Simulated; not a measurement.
Eu2YTaO6, space group Fm-3m, a conversion between chain and input file

Run with an electronic-structure code through its Python package.

The script reads `input.yaml`:
```yaml
crystal:
  lattice:
    - [0.0, 4.213559, 4.213559]
    - [4.213559, 0.0, 4.213559]
    - [4.213559, 4.213559, 0.0]
  atoms:
    - { symbol: "Y", position: [0.5, 0.5, 0.5] }
    - { symbol: Eu, position: [0.25, 0.25, 0.25], spin: 9.1 }
    - { symbol: Eu, position: [0.75, 0.75, 0.75], spin: 9.1 }
    - { symbol: Ta, position: [0.0, 0.0, 0.0] }
    - { symbol: O, position: [0.762739, 0.237261, 0.237261] }
    - { symbol: O, position: [0.237261, 0.762739, 0.762739] }
    - { symbol: O, position: [0.237261, 0.762739, 0.237261] }
    - { symbol: O, position: [0.762739, 0.237261, 0.762739] }
    - { symbol: O, position: [0.237261, 0.237261, 0.762739] }
    - { symbol: O, position: [0.762739, 0.762739, 0.237261] }
magnetization:
  spin_polarized: true
kpoints:
  mp_grid: { grid: [5, 5, 5] }
hamiltonian:
  xc: pbesol
scf:
  occupations: { method: fermi_dirac, width: 0.1 }
basis:
  ecutwfc: "470 eV"
output:
  stress: true
  eigenvalues: true
md:
  timestep: 1.0
  n_steps: 500
  ensemble: nvt_langevin
  temperature: 300.0
```

Script `convert.py`:
```python
"""Turn an input file for Eu2YTaO6 into a chain of calls."""

import dft as az


def main() -> None:
    job = az.Calculation.from_yaml("input.yaml")
    print(job.to_python())


if __name__ == "__main__":
    main()
```

```console
$ python convert.py
(
    az.Lattice.of(((0.0, 4.213559, 4.213559), (4.213559, 0.0, 4.213559), (4.213559, 4.213559, 0.0)))
    .atom("Y", (0.5, 0.5, 0.5))
    .atom("Eu", (0.25, 0.25, 0.25), moment=9.1)
    .atom("Eu", (0.75, 0.75, 0.75), moment=9.1)
    .atom("Ta", (0.0, 0.0, 0.0))
    .atom("O", (0.762739, 0.237261, 0.237261))
    .atom("O", (0.237261, 0.762739, 0.762739))
    .atom("O", (0.237261, 0.762739, 0.237261))
    .atom("O", (0.762739, 0.237261, 0.762739))
    .atom("O", (0.237261, 0.237261, 0.762739))
    .atom("O", (0.762739, 0.762739, 0.237261))
    .calculation()
    .basis(cutoff=470.0)
    .kpoints(5, 5, 5)
    .functional("pbesol")
    .spin("collinear")
    .occupations(method="fermi_dirac", width=0.1)
    .md(timestep=1.0, steps=500, ensemble="nvt_langevin", temperature=300.0)
    .stress()
    .band_table(publish=True)
)
```

The input is only written out: it wasn't run, and its settings aren't tested. The structure comes from a database and needn't be a stable phase.

The run behind this (10 atoms in its input) needed 0.4 s on one thread of Arm Neoverse V1. The host was shared, so the time is rough. The program was a development build.
